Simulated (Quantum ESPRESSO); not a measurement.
# CoMo (P-6m2) in Quantum ESPRESSO: notebook

Runs on CoMo. Level: LDA. Tasks: single point, equation of state.

All numbers are computed with Quantum ESPRESSO 7.5; they aren't measurements. Logs are shortened: lines on timing, memory, paths and dates and some standing lists are left out, and cuts for length are marked.

### Step 1. The structure

Symmetry: P-6m2, No. 187, hexagonal system. Conventional cell: a = 2.695 Å, b = 2.695 Å, c = 4.184 Å, α = 90.00°, β = 90.00°, γ = 120.00°. Mo (site symmetry -6m2) is surrounded by 6 Co at 2.61 Å and 6 Mo at 2.69 Å. Co (site symmetry -6m2) has 6 Mo at 2.61 Å and 6 Co at 2.69 Å as nearest neighbours.

The cell comes from a database or a generator and needn't be the stable form of this composition.

### Step 2. Single point, LDA, collinear spin, ferromagnetic start, 12.37 Å³/atom

The input, pw.in:

```
&CONTROL
  calculation = 'scf'
  prefix = 'pwscf'
  outdir = './tmp'
  pseudo_dir = './pseudo'
  tprnfor = .true.
  tstress = .true.
  disk_io = 'nowf'
/
&SYSTEM
  ibrav = 0
  nat = 2
  ntyp = 2
  ecutwfc = 56
  ecutrho = 448
  nbnd = 26
  occupations = 'smearing'
  smearing = 'fd'
  degauss = 0.00367493
  nspin = 2
  starting_magnetization(1) = 0.0714
  starting_magnetization(2) = 0.1176
/
&ELECTRONS
  conv_thr = 4d-10
  electron_maxstep = 120
  mixing_beta = 0.3
/
ATOMIC_SPECIES
Mo    95.9500 mo_lda_v1.uspp.F.UPF
Co    58.9332 co_lda_v1.2.uspp.F.UPF
CELL_PARAMETERS angstrom
   2.6399139400    0.0000000000    0.0000000000
  -1.3199569700    2.2862325358    0.0000000000
   0.0000000000    0.0000000000    4.0982140770
ATOMIC_POSITIONS crystal
Mo     0.3333333333    0.6666666667    0.0000000000
Co     0.6666666667    0.3333333333    0.5000000000
K_POINTS automatic
11 11 7 0 0 0
```

Potentials or basis: GBRV 1.5 LDA.

Launch:

```bash
OMP_NUM_THREADS=1 mpirun -n 2 pw.x -nk 2 -in pw.in > pw.out
```

pw.out:

```text
This program is part of the open-source Quantum ESPRESSO suite
     for quantum simulation of materials; please cite
         "P. Giannozzi et al., J. Phys.:Condens. Matter 21 395502 (2009);
         "P. Giannozzi et al., J. Phys.:Condens. Matter 29 465901 (2017);
         "P. Giannozzi et al., J. Chem. Phys. 152 154105 (2020);
     in publications or presentations arising from this work. More details at

     Message from routine setup:
     using ibrav=0 with symmetry is DISCOURAGED, use correct ibrav instead

     K-points division:     npool     =       2
     Subspace diagonalization in iterative solution of the eigenvalue problem:
     a serial algorithm will be used

     G-vector sticks info
     --------------------
     sticks:   dense  smooth     PW     G-vecs:    dense   smooth      PW
     Sum         769     379    121                26633     9427    1701

     Using Slab Decomposition

     bravais-lattice index     =            0
     lattice parameter (alat)  =       4.9887  a.u.
     unit-cell volume          =     166.9173 (a.u.)^3
     number of atoms/cell      =            2
     number of atomic types    =            2
     number of electrons       =        31.00
     number of Kohn-Sham states=           26
     kinetic-energy cutoff     =      56.0000  Ry
     charge density cutoff     =     448.0000  Ry
     scf convergence threshold =      4.0E-10
     mixing beta               =       0.3000
     number of iterations used =            8  plain     mixing
     Exchange-correlation= SLA  PZ   NOGX NOGC
                           (   1   1   0   0   0   0   0)

     celldm(1)=   4.988714  celldm(2)=   0.000000  celldm(3)=   0.000000
     celldm(4)=   0.000000  celldm(5)=   0.000000  celldm(6)=   0.000000

     crystal axes: (cart. coord. in units of alat)
               a(1) = (   1.000000   0.000000   0.000000 )
               a(2) = (  -0.500000   0.866025   0.000000 )
               a(3) = (   0.000000   0.000000   1.552404 )

     reciprocal axes: (cart. coord. in units 2 pi/alat)
               b(1) = (  1.000000  0.577350 -0.000000 )
               b(2) = (  0.000000  1.154701  0.000000 )
               b(3) = (  0.000000 -0.000000  0.644162 )

     PseudoPot. # 1 for Mo read from file:
     mo_lda_v1.uspp.F.UPF
     Pseudo is Ultrasoft + core correction, Zval = 14.0
     Generated by new atomic code, or converted to UPF format
     Using radial grid of  889 points,  6 beta functions with:
                l(1) =   0
                l(2) =   0
                l(3) =   1
                l(4) =   1
                l(5) =   2
                l(6) =   2
     Q(r) pseudized with  6 coefficients,  rinner =    1.000   1.000   1.000
                                                       1.000   1.000

     PseudoPot. # 2 for Co read from file:
     co_lda_v1.2.uspp.F.UPF
     Pseudo is Ultrasoft + core correction, Zval = 17.0
     Generated by new atomic code, or converted to UPF format
     Using radial grid of  863 points,  6 beta functions with:
                l(1) =   0
                l(2) =   0
                l(3) =   1
                l(4) =   1
                l(5) =   2
                l(6) =   2
     Q(r) pseudized with  8 coefficients,  rinner =    1.200   1.200   1.200
                                                       1.200   1.200

     atomic species   valence    mass     pseudopotential
     Mo               14.00    95.95000     Mo( 1.00)
     Co               17.00    58.93320     Co( 1.00)

     Starting magnetic structure
     atomic species   magnetization
     Mo              0.071
     Co              0.118

     12 Sym. Ops. (no inversion) found

   Cartesian axes

     site n.     atom                  positions (alat units)
         1        Mo     tau(   1) = (  -0.0000000   0.5773503   0.0000000  )
         2        Co     tau(   2) = (   0.5000000   0.2886751   0.7762022  )

     number of k points=    64  Fermi-Dirac smearing, width (Ry)=  0.0037
                       cart. coord. in units 2pi/alat
        k(    1) = (   0.0000000   0.0000000   0.0000000), wk =   0.0011806
        k(    2) = (   0.0000000   0.0000000   0.0920231), wk =   0.0023613
        k(    3) = (   0.0000000   0.0000000   0.1840463), wk =   0.0023613
        k(    4) = (   0.0000000   0.0000000   0.2760694), wk =   0.0023613
        k(    5) = (   0.0000000   0.1049728   0.0000000), wk =   0.0070838
        k(    6) = (   0.0000000   0.1049728   0.0920231), wk =   0.0141677
[... 56 lines left out ...]
        k(   63) = (   0.2727273   0.5773503   0.1840463), wk =   0.0141677
        k(   64) = (   0.2727273   0.5773503   0.2760694), wk =   0.0141677

     Dense  grid:    26633 G-vectors     FFT dimensions: (  36,  36,  54)

     Smooth grid:     9427 G-vectors     FFT dimensions: (  24,  24,  40)

     Check: negative core charge=   -0.000020
     Generating pointlists ...
[... 80 lines left out ...]
     absolute magnetization    =     0.48 Bohr mag/cell

     iteration #  7     ecut=    56.00 Ry     beta= 0.30
     Davidson diagonalization with overlap
     ethr =  3.44E-04,  avg # of iterations =  1.0

     negative rho (up, down):  1.184E-05 1.625E-05

     total energy              =    -437.81915542 Ry
     estimated scf accuracy    <       0.04965400 Ry

     total magnetization       =     0.41 Bohr mag/cell
     absolute magnetization    =     0.52 Bohr mag/cell

     iteration #  8     ecut=    56.00 Ry     beta= 0.30
     Davidson diagonalization with overlap
     ethr =  1.60E-04,  avg # of iterations =  1.0

     negative rho (up, down):  1.487E-05 1.456E-05

     total energy              =    -437.81630620 Ry
     estimated scf accuracy    <       0.02748289 Ry

     total magnetization       =     0.39 Bohr mag/cell
     absolute magnetization    =     0.49 Bohr mag/cell

     iteration #  9     ecut=    56.00 Ry     beta= 0.30
     Davidson diagonalization with overlap
     ethr =  8.87E-05,  avg # of iterations =  1.0

     negative rho (up, down):  1.596E-05 1.399E-05

     total energy              =    -437.81797408 Ry
     estimated scf accuracy    <       0.00015238 Ry

     total magnetization       =     0.35 Bohr mag/cell
     absolute magnetization    =     0.45 Bohr mag/cell

     iteration # 10     ecut=    56.00 Ry     beta= 0.30
     Davidson diagonalization with overlap
     ethr =  4.92E-07,  avg # of iterations =  3.0
[... 157 lines left out ...]
     negative rho (up, down):  1.491E-05 1.530E-05

     total energy              =    -437.81807521 Ry
     estimated scf accuracy    <       0.00000076 Ry

     total magnetization       =     0.02 Bohr mag/cell
     absolute magnetization    =     0.02 Bohr mag/cell

     iteration # 24     ecut=    56.00 Ry     beta= 0.30
     Davidson diagonalization with overlap
     ethr =  2.45E-09,  avg # of iterations =  3.1

     negative rho (up, down):  1.503E-05 1.518E-05

     total energy              =    -437.81812012 Ry
     estimated scf accuracy    <       0.00000055 Ry

     total magnetization       =    -0.02 Bohr mag/cell
     absolute magnetization    =     0.03 Bohr mag/cell

     iteration # 25     ecut=    56.00 Ry     beta= 0.30
     Davidson diagonalization with overlap
     ethr =  1.77E-09,  avg # of iterations =  2.6

     negative rho (up, down):  1.511E-05 1.508E-05

     total energy              =    -437.81812785 Ry
     estimated scf accuracy    <       0.00000059 Ry

     total magnetization       =    -0.00 Bohr mag/cell
     absolute magnetization    =     0.00 Bohr mag/cell

     iteration # 26     ecut=    56.00 Ry     beta= 0.30
     Davidson diagonalization with overlap
     ethr =  1.77E-09,  avg # of iterations =  2.0

     negative rho (up, down):  1.508E-05 1.510E-05

     total energy              =    -437.81812963 Ry
     estimated scf accuracy    <       0.00000018 Ry

     total magnetization       =     0.01 Bohr mag/cell
     absolute magnetization    =     0.01 Bohr mag/cell

     iteration # 27     ecut=    56.00 Ry     beta= 0.30
     Davidson diagonalization with overlap
     ethr =  5.95E-10,  avg # of iterations =  2.0

     negative rho (up, down):  1.509E-05 1.510E-05

     total energy              =    -437.81813071 Ry
     estimated scf accuracy    <       0.00000009 Ry

     total magnetization       =     0.00 Bohr mag/cell
     absolute magnetization    =     0.00 Bohr mag/cell

     iteration # 28     ecut=    56.00 Ry     beta= 0.30
     Davidson diagonalization with overlap
     ethr =  2.77E-10,  avg # of iterations =  1.0

     negative rho (up, down):  1.509E-05 1.510E-05

     total energy              =    -437.81813072 Ry
     estimated scf accuracy    <          6.4E-09 Ry

     total magnetization       =     0.00 Bohr mag/cell
     absolute magnetization    =     0.00 Bohr mag/cell

     iteration # 29     ecut=    56.00 Ry     beta= 0.30
     Davidson diagonalization with overlap
     ethr =  2.07E-11,  avg # of iterations =  1.7

     negative rho (up, down):  1.509E-05 1.510E-05

     Magnetic moment per site  (integrated on atomic sphere of radius R)
     atom   1 (R=0.399)  charge= 11.3815  magn=  0.0000
     atom   2 (R=0.399)  charge= 15.8815  magn= -0.0001

     End of self-consistent calculation

     Number of k-points >= 100: set verbosity='high' to print the bands.

     the Fermi energy is    21.1824 ev

!    total energy              =    -437.81813072 Ry
     estimated scf accuracy    <          3.1E-11 Ry
     smearing contrib. (-TS)   =      -0.00137238 Ry
     internal energy E=F+TS    =    -437.81675835 Ry

     The total energy is F=E-TS. E is the sum of the following terms:
     one-electron contribution =    -178.46436688 Ry
     hartree contribution      =     110.90955210 Ry
     xc contribution           =     -51.57536769 Ry
     ewald contribution        =    -318.68657587 Ry

     total magnetization       =    -0.00 Bohr mag/cell
     absolute magnetization    =     0.00 Bohr mag/cell

     convergence has been achieved in  29 iterations

     negative rho (up, down):  1.509E-05 1.510E-05

     Forces acting on atoms (cartesian axes, Ry/au):

     atom    1 type  1   force =     0.00000000    0.00000000    0.00000000
     atom    2 type  2   force =     0.00000000    0.00000000    0.00000000

     Total force =     0.000000     Total SCF correction =     0.000000

     Computing stress (Cartesian axis) and pressure

     negative rho (up, down):  1.509E-05 1.510E-05
          total   stress  (Ry/bohr**3)                   (kbar)     P=       19.87
   0.00013225   0.00000000   0.00000000           19.45        0.00        0.00
   0.00000000   0.00013225   0.00000000            0.00       19.45        0.00
   0.00000000   0.00000000   0.00014076            0.00        0.00       20.71

=------------------------------------------------------------------------------=
   JOB DONE.
=------------------------------------------------------------------------------=
```

It took 76 s on 2 MPI ranks of Arm Neoverse V2, shared host; peak memory 0.26 GiB.

What came out:

```
Free energy                                           : -5956.8191 eV
Pressure                                              : 2.0 GPa
Band gap on the k mesh                                : none (metal or under the smearing width)
Net moment                                            : 0.00 μB per cell
Absolute moment                                       : 0.00 μB per cell
Valence electrons inside the program's atomic spheres : Mo 11.38; Co 15.88
```

Caveat: the starting moments collapsed, and a magnetic state may lie lower.

### Step 3. Single point, LDA, collinear spin, ferromagnetic start, 12.63 Å³/atom

Edit pw.in of step 2 so:

```diff
@@ -32,5 +32,5 @@
 CELL_PARAMETERS angstrom
-   2.6399139400    0.0000000000    0.0000000000
-  -1.3199569700    2.2862325358    0.0000000000
-   0.0000000000    0.0000000000    4.0982140770
+   2.6585054958    0.0000000000    0.0000000000
+  -1.3292527479    2.3023332954    0.0000000000
+   0.0000000000    0.0000000000    4.1270756904
 ATOMIC_POSITIONS crystal
```

Potentials or basis: GBRV 1.5 LDA.

Launch:

```bash
OMP_NUM_THREADS=1 mpirun -n 2 pw.x -nk 2 -in pw.in > pw.out
```

Wall time 75 s (2 MPI ranks of Arm Neoverse V2, shared host); peak memory 0.26 GiB.

Results (log left out):

```
Free energy                                           : -5956.8162 eV
Pressure                                              : -3.9 GPa
Band gap on the k mesh                                : none (metal or under the smearing width)
Net moment                                            : 0.00 μB per cell
Absolute moment                                       : 0.00 μB per cell
Valence electrons inside the program's atomic spheres : Mo 11.41; Co 15.89
```

Caveat: the starting moments collapsed, and a magnetic state may lie lower.

### Step 4. Single point, LDA, collinear spin, ferromagnetic start, 12.89 Å³/atom

Edit pw.in of step 3 so:

```diff
@@ -32,5 +32,5 @@
 CELL_PARAMETERS angstrom
-   2.6585054958    0.0000000000    0.0000000000
-  -1.3292527479    2.3023332954    0.0000000000
-   0.0000000000    0.0000000000    4.1270756904
+   2.6768405959    0.0000000000    0.0000000000
+  -1.3384202979    2.3182119578    0.0000000000
+   0.0000000000    0.0000000000    4.1555391808
 ATOMIC_POSITIONS crystal
```

Launch:

```bash
OMP_NUM_THREADS=1 mpirun -n 2 pw.x -nk 2 -in pw.in > pw.out
```

Run time: 4.2 min. Hardware: 2 MPI ranks of Arm Neoverse V2, shared host; peak memory 0.28 GiB.

The run converged. Its results:

| Property | Result |
| --- | --- |
| Free energy | -5956.7949 eV |
| Pressure | -9.2 GPa |
| Band gap on the k mesh | none (metal or under the smearing width) |
| Net moment | 0.00 μB per cell |
| Absolute moment | 0.00 μB per cell |
| Valence electrons inside the program's atomic spheres | Mo 11.43; Co 15.91 |

Caveat: the starting moments collapsed, and a magnetic state may lie lower.

### Step 5. Single point, LDA, collinear spin, ferromagnetic start, 13.16 Å³/atom

Edit pw.in of step 4 so:

```diff
@@ -32,5 +32,5 @@
 CELL_PARAMETERS angstrom
-   2.6768405959    0.0000000000    0.0000000000
-  -1.3384202979    2.3182119578    0.0000000000
-   0.0000000000    0.0000000000    4.1555391808
+   2.6949279053    0.0000000000    0.0000000000
+  -1.3474639526    2.3338760273    0.0000000000
+   0.0000000000    0.0000000000    4.1836180000
 ATOMIC_POSITIONS crystal
```

Launch:

```bash
OMP_NUM_THREADS=1 mpirun -n 2 pw.x -nk 2 -in pw.in > pw.out
```

Run time: 53 s. Hardware: 2 MPI ranks of Arm Neoverse V2, shared host; peak memory 0.26 GiB.

The run converged. Its results:

| Quantity | Value |
| --- | --- |
| Free energy | -5956.7581 eV |
| Pressure | -13.4 GPa |
| Band gap on the k mesh | none (metal or under the smearing width) |
| Net moment | 0.42 μB per cell |
| Absolute moment | 0.54 μB per cell |
| Site moments | Mo -0.03; Co +0.48 μB |
| Valence electrons inside the program's atomic spheres | Mo 11.46; Co 15.92 |

### Step 6. Single point, LDA, collinear spin, ferromagnetic start, 13.42 Å³/atom

Edit pw.in of step 5 so:

```diff
@@ -32,5 +32,5 @@
 CELL_PARAMETERS angstrom
-   2.6949279053    0.0000000000    0.0000000000
-  -1.3474639526    2.3338760273    0.0000000000
-   0.0000000000    0.0000000000    4.1836180000
+   2.7127756301    0.0000000000    0.0000000000
+  -1.3563878150    2.3493326104    0.0000000000
+   0.0000000000    0.0000000000    4.2113248869
 ATOMIC_POSITIONS crystal
```

Potentials or basis: GBRV 1.5 LDA.

Launch:

```bash
OMP_NUM_THREADS=1 mpirun -n 2 pw.x -nk 2 -in pw.in > pw.out
```

Wall time 57 s (2 MPI ranks of Arm Neoverse V2, shared host); peak memory 0.28 GiB.

The run converged. Its results:

```yaml
Free_energy: -5956.7079 eV
Pressure: -17.4 GPa
Band_gap_on_the_k_mesh: none (metal or under the smearing width)
Net_moment: 0.50 μB per cell
Absolute_moment: 0.66 μB per cell
Site_moments: Mo -0.04; Co +0.58 μB
Valence_electrons_inside_the_program's_atomic_spheres: Mo 11.48; Co 15.93
```

### Step 7. Single point, LDA, collinear spin, ferromagnetic start, 13.68 Å³/atom

Edit pw.in of step 6 so:

```diff
@@ -32,5 +32,5 @@
 CELL_PARAMETERS angstrom
-   2.7127756301    0.0000000000    0.0000000000
-  -1.3563878150    2.3493326104    0.0000000000
-   0.0000000000    0.0000000000    4.2113248869
+   2.7303915499    0.0000000000    0.0000000000
+  -1.3651957749    2.3645884444    0.0000000000
+   0.0000000000    0.0000000000    4.2386719187
 ATOMIC_POSITIONS crystal
```

Launch:

```bash
OMP_NUM_THREADS=1 mpirun -n 2 pw.x -nk 2 -in pw.in > pw.out
```

It took 56 s on 2 MPI ranks of Arm Neoverse V2, shared host; peak memory 0.28 GiB.

It converged, with:

| Property | Result |
| --- | --- |
| Free energy | -5956.6451 eV |
| Pressure | -21.0 GPa |
| Band gap on the k mesh | none (metal or under the smearing width) |
| Net moment | 0.54 μB per cell |
| Absolute moment | 0.73 μB per cell |
| Site moments | Mo -0.05; Co +0.63 μB |
| Valence electrons inside the program's atomic spheres | Mo 11.51; Co 15.94 |

### Step 8. Single point, LDA, collinear spin, ferromagnetic start, 13.95 Å³/atom

Edit pw.in of step 7 so:

```diff
@@ -32,5 +32,5 @@
 CELL_PARAMETERS angstrom
-   2.7303915499    0.0000000000    0.0000000000
-  -1.3651957749    2.3645884444    0.0000000000
-   0.0000000000    0.0000000000    4.2386719187
+   2.7477830477    0.0000000000    0.0000000000
+  -1.3738915238    2.3796499234    0.0000000000
+   0.0000000000    0.0000000000    4.2656705569
 ATOMIC_POSITIONS crystal
```

Launch:

```bash
OMP_NUM_THREADS=1 mpirun -n 2 pw.x -nk 2 -in pw.in > pw.out
```

It took 56 s on 2 MPI ranks of Arm Neoverse V2, shared host; peak memory 0.28 GiB.

It converged, with:

| Property | Result |
| --- | --- |
| Free energy | -5956.5709 eV |
| Pressure | -24.3 GPa |
| Band gap on the k mesh | none (metal or under the smearing width) |
| Net moment | 0.57 μB per cell |
| Absolute moment | 0.78 μB per cell |
| Site moments | Mo -0.06; Co +0.67 μB |
| Valence electrons inside the program's atomic spheres | Mo 11.53; Co 15.95 |

### Step 9. Equation of state, LDA, collinear spin, ferromagnetic start

Potentials or basis: GBRV 1.5 LDA.

No new run: the results of the series are fitted here.

What came out:

```yaml
Equilibrium_volume: 12.45 Å³/atom
Bulk_modulus_at_fixed_shape_and_positions: 276 GPa
Pressure_derivative_of_the_bulk_modulus: "4.7 (rough: it moves with the points fitted)"
```

Energy against volume, from the lowest point:
```tsv
volume (Å³/atom)	energy (meV/atom)
12.367	0.00
12.630	1.44
12.894	12.10
13.157	30.53
13.420	55.62
13.683	87.02
13.946	124.11
```

Caveat: the cell was scaled at fixed shape and fractional positions, which overstates the stiffness of a crystal with free parameters, most of all of layers and chains.
